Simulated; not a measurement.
# Pd (Palladium): elastic constants

The task, for Pd (Palladium): compute its response and compute the elastic constants.

Method: DFT PBE, scalar-relativistic, plane waves, PAW.

8 further runs of the same task are left out: 8 set aside as unsound or not needed.

**What was measured.**

From “Vibrational Properties of Pd Nanocubes”, 2019, pmc:6523268, for a bulk crystal of Pd: debye temperature 272 K.

The runs below are set against these values where they give the same quantity.

### 1 The system as given

The structure is cubic, space group Fm-3m (No. 225). Conventional cell: a = 3.952 Å, b = 3.952 Å, c = 3.952 Å, α = 90.00°, β = 90.00°, γ = 90.00°. Pd (site symmetry m-3m) has 12 Pd at 2.79 Å as nearest neighbours.

Structure file:

```cif
data_structure
_symmetry_space_group_name_H-M 'Fm-3m'
_symmetry_Int_Tables_number 225
_cell_length_a 3.9522
_cell_length_b 3.9522
_cell_length_c 3.9522
_cell_angle_alpha 90.000
_cell_angle_beta 90.000
_cell_angle_gamma 90.000
_cell_volume 61.73
loop_
_atom_site_label
_atom_site_type_symbol
_atom_site_symmetry_multiplicity
_atom_site_Wyckoff_symbol
_atom_site_fract_x
_atom_site_fract_y
_atom_site_fract_z
_atom_site_occupancy
Pd1 Pd 4 a 0.00000 0.00000 0.00000 1
```

This cell was relaxed beforehand with the same method: volume 15.43 Å³/atom, gap on the mesh none (metal).

### 2 Elastic constants, atoms relaxed

input.yaml reads:

```yaml
crystal:
  lattice:
    - [0.0, 1.9761092379, 1.9761092379]
    - [1.9761092379, 0.0, 1.9761092379]
    - [1.9761092379, 1.9761092379, 0.0]
  atoms:
    - { symbol: Pd, position: [0.0, 0.0, 0.0] }
basis:
  ecutwfc: 420
kpoints:
  mp_grid: { grid: [8, 8, 8] }
hamiltonian:
  xc: pbe
scf:
  occupations: { method: fermi_dirac, width: 0.15 }
output:
  forces: true
  stress: true
  eigenvalues: true
elastic:
  mode: relaxed_ion
  amplitude: 0.005
```

Command:

```sh
$ dft run input.yaml --threads 1 --pin off --max-ram 2560MiB --backend cpu --events-out ev --progress --plain --runs-dir out
```

What it wrote:

```text
Warning: RAYON_NUM_THREADS=1 ignored (pool sized by the plan → 1); use --threads N
Engine: dft, x86_64-unknown-linux-gnu
Pseudopotentials: kind: paw
Pseudopotential: Pd, paw, valence charge 18, recommended cutoff 420 eV (normal), Pd.paw
Functional definition: PBE
  parameter kappa = 0.804
  parameter beta = 0.06672455060314922
  exchange = pbe_x(kappa = kappa, mu = beta*pi^2/3)
  correlation = pbe_c(beta = beta)
Crystal: 1 atoms, lattice volume = 15.433 Å³
Basis set: ecut = 420 eV, 307 PW (Γ), exchange–correlation on 40×40×40 points (8 copies of the dense FFT grid, shifted against one another)
Bands: 13, of which v1, the nominal top of the filled ones, is band 9 counted from 1 (8 counted from 0)
Symmetry: 48 space group operations
Space group: Fm-3m (ITA 225), of the structure as read, at distance tolerance 2.5e-5 Å
k-points: 29 of 512
Non-local potential: Pd, projectors of the file, l = 0: 2, l = 1: 2, l = 2: 2, l = 3: 1
PAW form: soft (Blöchl's): semilocal exchange-correlation on the pseudo side does not see the compensation charge
PAW one-centre angular grid: Pd, 590 points (default); XC on 64 Gauss nodes
Initial density: superposition of atomic densities (neutral atoms: chi_scale 0, normalization atom), corrected by the library's trained network
Initial wavefunctions: pseudopotential atomic-orbital guess
Functional: x = pbe(κ = 0.804, μ = 0.2195149727645171), c = pbe(β = 0.06672455060314922)
SCF iter   1: F=—  HF=-6972.902445 eV  |F-HF|=—  |Δ(HF+E_count)|=         —  Δρ=3.66e-3  dr2=1.75e-3  ethr=1.77e-3  ⟨swp⟩=4.9  Hψ=2140  notcnv=0
preconditioner: auto → none  [metal: Δε(μ)=0.085 eV  Ē_g=13.898 eV  σ=0.150 eV  W_gap=0.14  n_scr=8 (ndim 8)  ℏωp=29.9 eV  f_vac=0.000  D(μ)=1.81/eV (n_scr^D=26)  sad-step TF]
SCF iter   2: F=—  HF=-6972.902118 eV  |F-HF|=—  |Δ(HF+E_count)|=   3.27e-4  Δρ=1.34e-3  dr2=1.51e-4  ethr=9.73e-6  ⟨swp⟩=1.2  Hψ=619  notcnv=0
SCF iter   3: F=—  HF=-6972.902209 eV  |F-HF|=—  |Δ(HF+E_count)|=   9.14e-5  Δρ=3.95e-4  dr2=1.04e-5  ethr=8.36e-7  ⟨swp⟩=1.9  Hψ=491  notcnv=0
SCF iter   4: F=—  HF=-6972.902226 eV  |F-HF|=—  |Δ(HF+E_count)|=   1.68e-5  Δρ=3.95e-5  dr2=1.48e-7  ethr=5.76e-8  ⟨swp⟩=2.2  Hψ=519  notcnv=0
SCF iter   5: F=—  HF=-6972.902225 eV  |F-HF|=—  |Δ(HF+E_count)|=   1.10e-6  Δρ=3.13e-6  dr2=4.12e-10  ethr=8.23e-10  ⟨swp⟩=2.7  Hψ=649  notcnv=0
SCF iter   6: F=—  HF=-6972.902225 eV  |F-HF|=—  |Δ(HF+E_count)|=  8.55e-11  Δρ=3.14e-7  dr2=9.55e-12  ethr=2.29e-12  ⟨swp⟩=2.0  Hψ=638  notcnv=0
SCF iter   7: F=—  HF=-6972.902225 eV  |F-HF|=—  |Δ(HF+E_count)|=  4.55e-12  Δρ=5.54e-8  dr2=4.10e-13  ethr=5.31e-14 (applied; sched 1.00e-12)  ⟨swp⟩=2.1  Hψ=533  notcnv=0
SCF iter   8: F=-6972.902225 eV  HF=-6972.902225 eV  |F-HF|=1.82e-12  |Δ(HF+E_count)|=  9.09e-13  Δρ=1.86e-9  dr2=1.99e-16  ethr=1.00e-12  ⟨swp⟩=4.0  Hψ=1147  notcnv=0
SCF 1 converged in 8 iterations: F = -6972.902225 eV  dr2 = 1.99e-16
Crystal: 1 atoms, lattice volume = 15.279 Å³
Symmetry: 16 space group operations
k-points: 59 of 512
Initial density: handed on by an earlier stage of this run
Initial wavefunctions: those handed on with the density
iter 1 solved again at ethr=1.69e-6 eV; its pass at ethr=3.10e-3 eV (dr2=3.03e-4 eV) is discarded
SCF iter   1: F=—  HF=-6972.901304 eV  |F-HF|=—  |Δ(HF+E_count)|=         —  Δρ=1.85e-3  dr2=2.58e-4  ethr=1.69e-6  ⟨swp⟩=1.7  Hψ=5220  notcnv=0
preconditioner: auto → none  [metal: Δε(μ)=0.074 eV  Ē_g=13.977 eV  σ=0.150 eV  W_gap=0.12  n_scr=8 (ndim 8)  ℏωp=30.0 eV  f_vac=0.000  D(μ)=1.81/eV (n_scr^D=26)]
SCF iter   2: F=—  HF=-6972.901246 eV  |F-HF|=—  |Δ(HF+E_count)|=   5.73e-5  Δρ=8.27e-4  dr2=3.84e-5  ethr=1.43e-6  ⟨swp⟩=2.5  Hψ=1138  notcnv=0
SCF iter   3: F=—  HF=-6972.901240 eV  |F-HF|=—  |Δ(HF+E_count)|=   6.42e-6  Δρ=3.42e-4  dr2=9.94e-6  ethr=2.14e-7  ⟨swp⟩=2.3  Hψ=1193  notcnv=0
SCF iter   4: F=—  HF=-6972.901235 eV  |F-HF|=—  |Δ(HF+E_count)|=   5.33e-6  Δρ=8.37e-5  dr2=2.38e-7  ethr=5.52e-8  ⟨swp⟩=2.5  Hψ=1061  notcnv=0
SCF iter   5: F=—  HF=-6972.901235 eV  |F-HF|=—  |Δ(HF+E_count)|=   4.20e-8  Δρ=6.30e-6  dr2=1.72e-9  ethr=1.32e-9  ⟨swp⟩=2.0  Hψ=1227  notcnv=0
SCF iter   6: F=—  HF=-6972.901235 eV  |F-HF|=—  |Δ(HF+E_count)|=   1.54e-9  Δρ=6.19e-7  dr2=4.29e-11  ethr=9.57e-12  ⟨swp⟩=2.1  Hψ=994  notcnv=0
SCF iter   7: F=—  HF=-6972.901235 eV  |F-HF|=—  |Δ(HF+E_count)|=  1.09e-11  Δρ=4.40e-8  dr2=1.16e-13  ethr=2.38e-13 (applied; sched 1.00e-12)  ⟨swp⟩=2.2  Hψ=1087  notcnv=0
SCF iter   8: F=-6972.901235 eV  HF=-6972.901235 eV  |F-HF|=9.09e-13  |Δ(HF+E_count)|=  1.82e-12  Δρ=2.27e-9  dr2=3.27e-16  ethr=1.00e-12  ⟨swp⟩=3.9  Hψ=2329  notcnv=0
SCF 2 converged in 8 iterations: F = -6972.901235 eV  dr2 = 3.27e-16
Crystal: 1 atoms, lattice volume = 15.588 Å³
Basis set: ecut = 420 eV, 315 PW (Γ), exchange–correlation on 40×40×40 points (8 copies of the dense FFT grid, shifted against one another)
iter 1 solved again at ethr=3.20e-9 eV; its pass at ethr=3.10e-3 eV (dr2=5.76e-7 eV) is discarded
SCF iter   1: F=—  HF=-6972.901265 eV  |F-HF|=—  |Δ(HF+E_count)|=         —  Δρ=1.26e-4  dr2=5.75e-7  ethr=3.20e-9  ⟨swp⟩=2.1  Hψ=5124  notcnv=0
preconditioner: auto → none  [metal: Δε(μ)=0.077 eV  Ē_g=13.780 eV  σ=0.150 eV  W_gap=0.13  n_scr=8 (ndim 8)  ℏωp=29.7 eV  f_vac=0.000  D(μ)=1.84/eV (n_scr^D=26)]
SCF iter   2: F=—  HF=-6972.901268 eV  |F-HF|=—  |Δ(HF+E_count)|=   3.81e-6  Δρ=6.01e-5  dr2=1.19e-7  ethr=3.19e-9  ⟨swp⟩=2.2  Hψ=1128  notcnv=0
SCF iter   3: F=—  HF=-6972.901269 eV  |F-HF|=—  |Δ(HF+E_count)|=   6.83e-7  Δρ=3.47e-5  dr2=1.80e-8  ethr=6.59e-10  ⟨swp⟩=2.2  Hψ=1139  notcnv=0
SCF iter   4: F=—  HF=-6972.901269 eV  |F-HF|=—  |Δ(HF+E_count)|=   3.78e-7  Δρ=1.24e-5  dr2=2.03e-9  ethr=9.98e-11  ⟨swp⟩=1.0  Hψ=767  notcnv=0
SCF iter   5: F=—  HF=-6972.901269 eV  |F-HF|=—  |Δ(HF+E_count)|=   5.60e-8  Δρ=2.13e-6  dr2=5.11e-11  ethr=1.13e-11  ⟨swp⟩=1.0  Hψ=767  notcnv=0
SCF iter   6: F=—  HF=-6972.901269 eV  |F-HF|=—  |Δ(HF+E_count)|=   1.76e-9  Δρ=1.62e-7  dr2=2.59e-13  ethr=2.84e-13 (applied; sched 1.00e-12)  ⟨swp⟩=2.6  Hψ=1082  notcnv=0
SCF iter   7: F=-6972.901269 eV  HF=-6972.901269 eV  |F-HF|=0.00e0  |Δ(HF+E_count)|=  8.19e-12  Δρ=7.71e-9  dr2=1.67e-15  ethr=1.00e-12  ⟨swp⟩=4.0  Hψ=2270  notcnv=0
SCF 3 converged in 7 iterations: F = -6972.901269 eV  dr2 = 1.67e-15
Crystal: 1 atoms, lattice volume = 15.511 Å³
SCF iter   1: F=—  HF=-6972.901986 eV  |F-HF|=—  |Δ(HF+E_count)|=         —  Δρ=1.96e-6  dr2=7.63e-11  ethr=1.00e-12  ⟨swp⟩=9.3  Hψ=6194  notcnv=0
preconditioner: auto → none  [metal: Δε(μ)=0.081 eV  Ē_g=13.830 eV  σ=0.150 eV  W_gap=0.13  n_scr=8 (ndim 8)  ℏωp=29.8 eV  f_vac=0.000  D(μ)=1.83/eV (n_scr^D=26)]
SCF iter   2: F=—  HF=-6972.901986 eV  |F-HF|=—  |Δ(HF+E_count)|=  1.63e-10  Δρ=9.56e-7  dr2=2.21e-11  ethr=4.24e-13 (applied; sched 1.00e-12)  ⟨swp⟩=2.6  Hψ=1748  notcnv=0
SCF iter   3: F=—  HF=-6972.901986 eV  |F-HF|=—  |Δ(HF+E_count)|=  6.73e-11  Δρ=4.02e-7  dr2=2.25e-11  ethr=1.23e-13 (applied; sched 1.00e-12)  ⟨swp⟩=2.0  Hψ=1069  notcnv=0
SCF iter   4: F=—  HF=-6972.901986 eV  |F-HF|=—  |Δ(HF+E_count)|=  4.55e-12  Δρ=6.69e-8  dr2=1.39e-13  ethr=1.25e-13 (applied; sched 1.00e-12)  ⟨swp⟩=2.2  Hψ=1085  notcnv=0
SCF iter   5: F=-6972.901986 eV  HF=-6972.901986 eV  |F-HF|=9.09e-13  |Δ(HF+E_count)|=    0.00e0  Δρ=5.01e-9  dr2=1.07e-15  ethr=1.00e-12  ⟨swp⟩=3.5  Hψ=2142  notcnv=0
SCF 4 converged in 5 iterations: F = -6972.901986 eV  dr2 = 1.07e-15
Crystal: 1 atoms, lattice volume = 15.356 Å³
SCF iter   1: F=—  HF=-6972.901992 eV  |F-HF|=—  |Δ(HF+E_count)|=         —  Δρ=4.40e-6  dr2=5.49e-10  ethr=1.00e-12  ⟨swp⟩=9.6  Hψ=6328  notcnv=0
preconditioner: auto → none  [metal: Δε(μ)=0.081 eV  Ē_g=13.932 eV  σ=0.150 eV  W_gap=0.13  n_scr=8 (ndim 8)  ℏωp=30.0 eV  f_vac=0.000  D(μ)=1.82/eV (n_scr^D=26)]
SCF iter   2: F=—  HF=-6972.901992 eV  |F-HF|=—  |Δ(HF+E_count)|=  1.56e-10  Δρ=2.12e-6  dr2=1.91e-10  ethr=1.00e-12  ⟨swp⟩=2.0  Hψ=1789  notcnv=0
SCF iter   3: F=—  HF=-6972.901992 eV  |F-HF|=—  |Δ(HF+E_count)|=  8.09e-11  Δρ=9.28e-7  dr2=4.62e-11  ethr=1.00e-12  ⟨swp⟩=2.1  Hψ=1020  notcnv=0
SCF iter   4: F=—  HF=-6972.901992 eV  |F-HF|=—  |Δ(HF+E_count)|=  1.27e-11  Δρ=1.35e-7  dr2=6.44e-13  ethr=2.57e-13 (applied; sched 1.00e-12)  ⟨swp⟩=2.3  Hψ=1228  notcnv=0
SCF iter   5: F=-6972.901992 eV  HF=-6972.901992 eV  |F-HF|=1.82e-12  |Δ(HF+E_count)|=    0.00e0  Δρ=2.04e-8  dr2=2.41e-14  ethr=1.00e-12  ⟨swp⟩=3.9  Hψ=2200  notcnv=0
SCF 5 converged in 5 iterations: F = -6972.901992 eV  dr2 = 2.41e-14
Symmetry: 8 space group operations
k-points: 95 of 512
iter 1 solved again at ethr=1.03e-6 eV; its pass at ethr=3.10e-3 eV (dr2=1.86e-4 eV) is discarded
SCF iter   1: F=—  HF=-6972.901936 eV  |F-HF|=—  |Δ(HF+E_count)|=         —  Δρ=1.79e-3  dr2=1.72e-4  ethr=1.03e-6  ⟨swp⟩=1.5  Hψ=8363  notcnv=0
preconditioner: auto → none  [metal: Δε(μ)=0.046 eV  Ē_g=13.880 eV  σ=0.150 eV  W_gap=0.08  n_scr=8 (ndim 8)  ℏωp=29.9 eV  f_vac=0.000  D(μ)=1.82/eV (n_scr^D=26)]
SCF iter   2: F=—  HF=-6972.901882 eV  |F-HF|=—  |Δ(HF+E_count)|=   5.44e-5  Δρ=4.22e-4  dr2=5.02e-6  ethr=9.53e-7  ⟨swp⟩=2.0  Hψ=1853  notcnv=0
SCF iter   3: F=—  HF=-6972.901882 eV  |F-HF|=—  |Δ(HF+E_count)|=   1.25e-7  Δρ=1.48e-4  dr2=4.94e-7  ethr=2.79e-8  ⟨swp⟩=1.3  Hψ=1401  notcnv=0
SCF iter   4: F=—  HF=-6972.901881 eV  |F-HF|=—  |Δ(HF+E_count)|=   5.49e-7  Δρ=1.63e-5  dr2=3.49e-8  ethr=2.75e-9  ⟨swp⟩=2.2  Hψ=1598  notcnv=0
SCF iter   5: F=—  HF=-6972.901881 eV  |F-HF|=—  |Δ(HF+E_count)|=   9.18e-9  Δρ=4.31e-6  dr2=1.49e-9  ethr=1.94e-10  ⟨swp⟩=2.2  Hψ=1829  notcnv=0
SCF iter   6: F=—  HF=-6972.901881 eV  |F-HF|=—  |Δ(HF+E_count)|=  2.55e-10  Δρ=6.75e-7  dr2=3.49e-11  ethr=8.25e-12  ⟨swp⟩=2.4  Hψ=1787  notcnv=0
SCF iter   7: F=-6972.901881 eV  HF=-6972.901881 eV  |F-HF|=0.00e0  |Δ(HF+E_count)|=  1.09e-11  Δρ=4.52e-8  dr2=9.08e-14  ethr=1.00e-12  ⟨swp⟩=3.1  Hψ=5264  notcnv=0
SCF 6 converged in 7 iterations: F = -6972.901881 eV  dr2 = 9.08e-14
iter 1 solved again at ethr=1.01e-9 eV; its pass at ethr=3.10e-3 eV (dr2=1.81e-7 eV) is discarded
SCF iter   1: F=—  HF=-6972.901881 eV  |F-HF|=—  |Δ(HF+E_count)|=         —  Δρ=4.17e-5  dr2=1.69e-7  ethr=1.01e-9  ⟨swp⟩=2.1  Hψ=8224  notcnv=0
preconditioner: auto → none  [metal: Δε(μ)=0.053 eV  Ē_g=13.881 eV  σ=0.150 eV  W_gap=0.09  n_scr=8 (ndim 8)  ℏωp=29.9 eV  f_vac=0.000  D(μ)=1.82/eV (n_scr^D=26)]
SCF iter   2: F=—  HF=-6972.901881 eV  |F-HF|=—  |Δ(HF+E_count)|=   3.74e-7  Δρ=1.82e-5  dr2=3.29e-8  ethr=9.41e-10  ⟨swp⟩=2.2  Hψ=1841  notcnv=0
SCF iter   3: F=—  HF=-6972.901881 eV  |F-HF|=—  |Δ(HF+E_count)|=   8.67e-9  Δρ=7.21e-6  dr2=1.78e-9  ethr=1.83e-10  ⟨swp⟩=2.2  Hψ=1837  notcnv=0
SCF iter   4: F=—  HF=-6972.901881 eV  |F-HF|=—  |Δ(HF+E_count)|=  8.56e-10  Δρ=1.71e-6  dr2=6.65e-11  ethr=9.89e-12  ⟨swp⟩=1.5  Hψ=1461  notcnv=0
SCF iter   5: F=—  HF=-6972.901881 eV  |F-HF|=—  |Δ(HF+E_count)|=  9.19e-11  Δρ=1.95e-7  dr2=1.08e-12  ethr=3.70e-13 (applied; sched 1.00e-12)  ⟨swp⟩=2.6  Hψ=2067  notcnv=0
SCF iter   6: F=-6972.901881 eV  HF=-6972.901881 eV  |F-HF|=1.82e-12  |Δ(HF+E_count)|=    0.00e0  Δρ=1.03e-8  dr2=5.72e-15  ethr=1.00e-12  ⟨swp⟩=4.0  Hψ=3929  notcnv=0
SCF 7 converged in 6 iterations: F = -6972.901881 eV  dr2 = 5.72e-15
SCF iter   1: F=—  HF=-6972.902147 eV  |F-HF|=—  |Δ(HF+E_count)|=         —  Δρ=3.40e-6  dr2=3.16e-10  ethr=1.00e-12  ⟨swp⟩=9.1  Hψ=9590  notcnv=0
preconditioner: auto → none  [metal: Δε(μ)=0.069 eV  Ē_g=13.881 eV  σ=0.150 eV  W_gap=0.11  n_scr=8 (ndim 8)  ℏωp=29.9 eV  f_vac=0.000  D(μ)=1.82/eV (n_scr^D=26)]
SCF iter   2: F=—  HF=-6972.902147 eV  |F-HF|=—  |Δ(HF+E_count)|=  1.56e-10  Δρ=1.62e-6  dr2=1.04e-10  ethr=1.00e-12  ⟨swp⟩=2.0  Hψ=2788  notcnv=0
SCF iter   3: F=—  HF=-6972.902147 eV  |F-HF|=—  |Δ(HF+E_count)|=  7.64e-11  Δρ=7.21e-7  dr2=4.52e-11  ethr=5.79e-13 (applied; sched 1.00e-12)  ⟨swp⟩=2.0  Hψ=1706  notcnv=0
SCF iter   4: F=—  HF=-6972.902147 eV  |F-HF|=—  |Δ(HF+E_count)|=    0.00e0  Δρ=1.15e-7  dr2=4.40e-13  ethr=2.51e-13 (applied; sched 1.00e-12)  ⟨swp⟩=2.4  Hψ=1942  notcnv=0
SCF iter   5: F=-6972.902147 eV  HF=-6972.902147 eV  |F-HF|=0.00e0  |Δ(HF+E_count)|=  1.82e-12  Δρ=1.81e-8  dr2=1.67e-14  ethr=1.00e-12  ⟨swp⟩=3.9  Hψ=3574  notcnv=0
SCF 8 converged in 5 iterations: F = -6972.902147 eV  dr2 = 1.67e-14
SCF iter   1: F=—  HF=-6972.902147 eV  |F-HF|=—  |Δ(HF+E_count)|=         —  Δρ=3.40e-6  dr2=3.18e-10  ethr=1.00e-12  ⟨swp⟩=9.4  Hψ=9862  notcnv=0
SCF iter   2: F=—  HF=-6972.902147 eV  |F-HF|=—  |Δ(HF+E_count)|=  1.50e-10  Δρ=1.62e-6  dr2=1.05e-10  ethr=1.00e-12  ⟨swp⟩=2.0  Hψ=2790  notcnv=0
SCF iter   3: F=—  HF=-6972.902147 eV  |F-HF|=—  |Δ(HF+E_count)|=  8.09e-11  Δρ=7.22e-7  dr2=4.50e-11  ethr=5.82e-13 (applied; sched 1.00e-12)  ⟨swp⟩=2.0  Hψ=1706  notcnv=0
SCF iter   4: F=—  HF=-6972.902147 eV  |F-HF|=—  |Δ(HF+E_count)|=  9.09e-13  Δρ=1.15e-7  dr2=4.39e-13  ethr=2.50e-13 (applied; sched 1.00e-12)  ⟨swp⟩=2.4  Hψ=1946  notcnv=0
SCF iter   5: F=-6972.902147 eV  HF=-6972.902147 eV  |F-HF|=9.09e-13  |Δ(HF+E_count)|=  9.09e-13  Δρ=1.83e-8  dr2=1.70e-14  ethr=1.00e-12  ⟨swp⟩=3.9  Hψ=3577  notcnv=0
SCF 9 converged in 5 iterations: F = -6972.902147 eV  dr2 = 1.70e-14
SCF converged after 8 iterations
Free energy (F): -6972.902225 eV
Harris-Foulkes:  -6972.902225 eV  (|F-HF|=1.82e-12)
Internal energy: -6972.772556 eV  (E = F + TS)
E sigma→0 (E₀):  -6972.837391 eV
Entropy (-TS):   -0.129669 eV (-129.669 meV/atom)
Fermi energy:    18.734171 eV
--- Per-component energies (eV) ---
  E_band       = -154.495822
  E_kinetic    = 513.065922
  E_local      = -1812.510342  (includes V_loc(G=0)·N_el)
  E_nonlocal   = 217.319274
  E_hartree    = 734.134664
  E_xc         = -168.389851
  E_vxc        = -211.234715  (∫ρ·V_xc dr)
  E_paw        = -3750.240688  (= ΣΔE_a)
  E_vpaw       = -329.405500  (= ΣTr[D̂ρ^β])
  E_aug_tail   = 0.000210  (compensation charges beyond the density's cutoff)
  E_ewald      = -2706.151745
  E_smearing   = -0.129669  (= −TS)
  E_closure    = 0.000000  (closes the sum)
  Σ components = -6972.902225   (vs F -6972.902225, Δ=0.00e0)
--- Forces (eV/Å), atoms counted from 1 ---
  atom   1  Pd    -0.00000000    -0.00000000     0.00000000
  max |Σ_I F_I| component: 1.31e-31 eV/Å
--- Stress (GPa, compression-positive) ---
       -0.001516       0.000000       0.000000
        0.000000      -0.001516      -0.000000
       -0.000000       0.000000      -0.001516
  P = ⅓ Tr σ = -0.0015 GPa (-0.015 kbar)
--- Band table (eV; the first three rows and the last of 29) ---
  k-point 0: bands = ["-65.3354", "-30.8695", "-30.8695", "-30.8695", "11.8274", "16.0069", "16.0069", "16.0069", "17.4990", "17.4990", "35.6364", "40.0976", "40.0976"]
  k-point 1: bands = ["-65.3289", "-30.9213", "-30.8769", "-30.8769", "12.3561", "15.8514", "16.1679", "16.1679", "17.4388", "17.4388", "35.9768", "37.5204", "40.6540"]
  k-point 2: bands = ["-65.3133", "-31.0454", "-30.8948", "-30.8948", "13.4772", "15.9779", "16.2791", "16.2791", "17.6449", "17.6449", "32.7436", "36.5941", "41.5486"]
  k-point 28: bands = ["-65.2765", "-31.1008", "-31.1008", "-31.0032", "14.6189", "15.5008", "15.5008", "17.4183", "18.9198", "27.2962", "27.2962", "28.6142", "29.8993"]
--- Elastic constants: 2 strain directions × 4 members + reference (group order 48) ---
  dense FFT box of the reference and of every strained cell: 20×20×20
  strains applied: 11, 23; error gains: componentwise 1.00 (the most a stress slope's error grows in a printed constant), spectral 1.73 (1 for all six strains in a standard setting)
  C = ∂σ_k/∂η_j (tension-positive GPa; Voigt order 11 22 33 23 13 12):
       202.704    144.375    144.375     -0.000     -0.000     -0.000
       144.375    202.704    144.375      0.000      0.000     -0.000
       144.375    144.375    202.704      0.000     -0.000      0.000
        -0.000      0.000      0.000     73.389      0.000     -0.000
         0.000      0.000     -0.000      0.000     73.389     -0.000
        -0.000      0.000     -0.000      0.000     -0.000     73.389
  reference stress σ⁰ (GPa):      0.002      0.002      0.002      0.000      0.000     -0.000
  C* (energy form; C + prestress term) asymmetry max|C*_kj − C*_jk| = 1.853e-16 GPa — a small one proves nothing (zero by symmetry where the batch's group is 432, −43m or m−3m); a large one is finite-difference/SCF noise where every solve meets its electron count
  moduli (Voigt/Reuss/Hill, GPa): K = 163.82/163.82/163.82   G = 55.70/45.68/50.69   E = 137.85   ν = 0.360
  mechanically stable: yes (min eigenvalue of sym C = 58.33 GPa)
  strain η (Voigt 11):  stress-route row diagonal C_11 = 202.70 GPa, energy-path curvature d²(F+E_count+ΔE)/dδ²/Ω₀ = 203.12 GPa
    cells at ±δ against ±2δ: C11 202.82 and 203.16 GPa, apart by 0.17 % of the column's largest entry
         δ    σ_11 (GPa)             F (eV)   n_scf  n_hpsi   n_pw
    -1.000e-2      -2.0903       -6972.9012346       8   14989    310   relax 0 steps, max|allowed force component| 0.00e0 eV/Å
    -5.000e-3      -1.0254       -6972.9019916       5   13297    310   relax 0 steps, max|allowed force component| 0.00e0 eV/Å
     5.000e-3       1.0028       -6972.9019861       5   12964    314   relax 0 steps, max|allowed force component| 0.00e0 eV/Å
     1.000e-2       1.9730       -6972.9012694       7   13001    318   relax 0 steps, max|allowed force component| 0.00e0 eV/Å
  strain η (Voigt 23):  stress-route row diagonal C_44 = 73.39 GPa, energy-path curvature d²(F+E_count+ΔE)/dδ²/Ω₀ = 73.58 GPa
    cells at ±δ against ±2δ: C44 73.42 and 73.52 GPa, apart by 0.13 % of the column's largest entry
         δ    σ_23 (GPa)             F (eV)   n_scf  n_hpsi   n_pw
    -1.000e-2      -0.7352       -6972.9018811       7   23269    314   relax 0 steps, max|allowed force component| 0.00e0 eV/Å
    -5.000e-3      -0.3671       -6972.9021470       5   21055    314   relax 0 steps, max|allowed force component| 0.00e0 eV/Å
     5.000e-3       0.3671       -6972.9021470       5   20774    314   relax 0 steps, max|allowed force component| 0.00e0 eV/Å
     1.000e-2       0.7352       -6972.9018811       6   20533    314   relax 0 steps, max|allowed force component| 0.00e0 eV/Å
```

Run time: 19 s. Hardware: 1 thread of AMD EPYC (Zen 3), shared host; peak memory 0.31 GiB.

Derived from the tensor and the density, 11.450 g/cm³, with v_l = √((B+4G/3)/ρ), v_t = √(G/ρ), v_m = [(2/v_t³+1/v_l³)/3]^(−1/3) and Θ = (ħ/k_B)·v_m·(6π²n/V)^(1/3):

| quantity | value |
| --- | --- |
| bulk modulus B | 163.8 GPa |
| shear modulus G | 50.7 GPa |
| B/G | 3.23 |
| universal anisotropy index | 1.10 |
| sound speeds v_l, v_t | 4496, 2104 m/s |
| Debye temperature Θ | 283 K |

Young's modulus by Cartesian direction:

```
direction  E (GPa)
(1, 0, 0)       83
(0, 1, 0)       83
(0, 0, 1)       83
(1, 1, 0)      144
(1, 0, 1)      144
(0, 1, 1)      144
(1, 1, 1)      192
```

### 3 Summary of results

```
                    quantity             value
 C11, C12, C44 (relaxed-ion)  203, 144, 73 GPa
B, G, E (Hill) (relaxed-ion)  164, 51, 138 GPa
 Poisson ratio (relaxed-ion)              0.36
           Debye temperature             283 K
```

**Reading.** The tensor is positive definite (least eigenvalue 58 GPa), so the crystal resists every homogeneous strain. By Pugh's rule of thumb B/G = 3.23 (over 1.75) points to a ductile solid; Young's modulus ranges from about 83 to 192 GPa with direction. A measured Debye temperature of Pd is 272 K (quoted in “Vibrational Properties of Pd Nanocubes”, 2019, pmc:6523268); the calculated 283 K misses it by +4.1 %. In a metal such response values depend on mesh and smearing, which were not converged here.
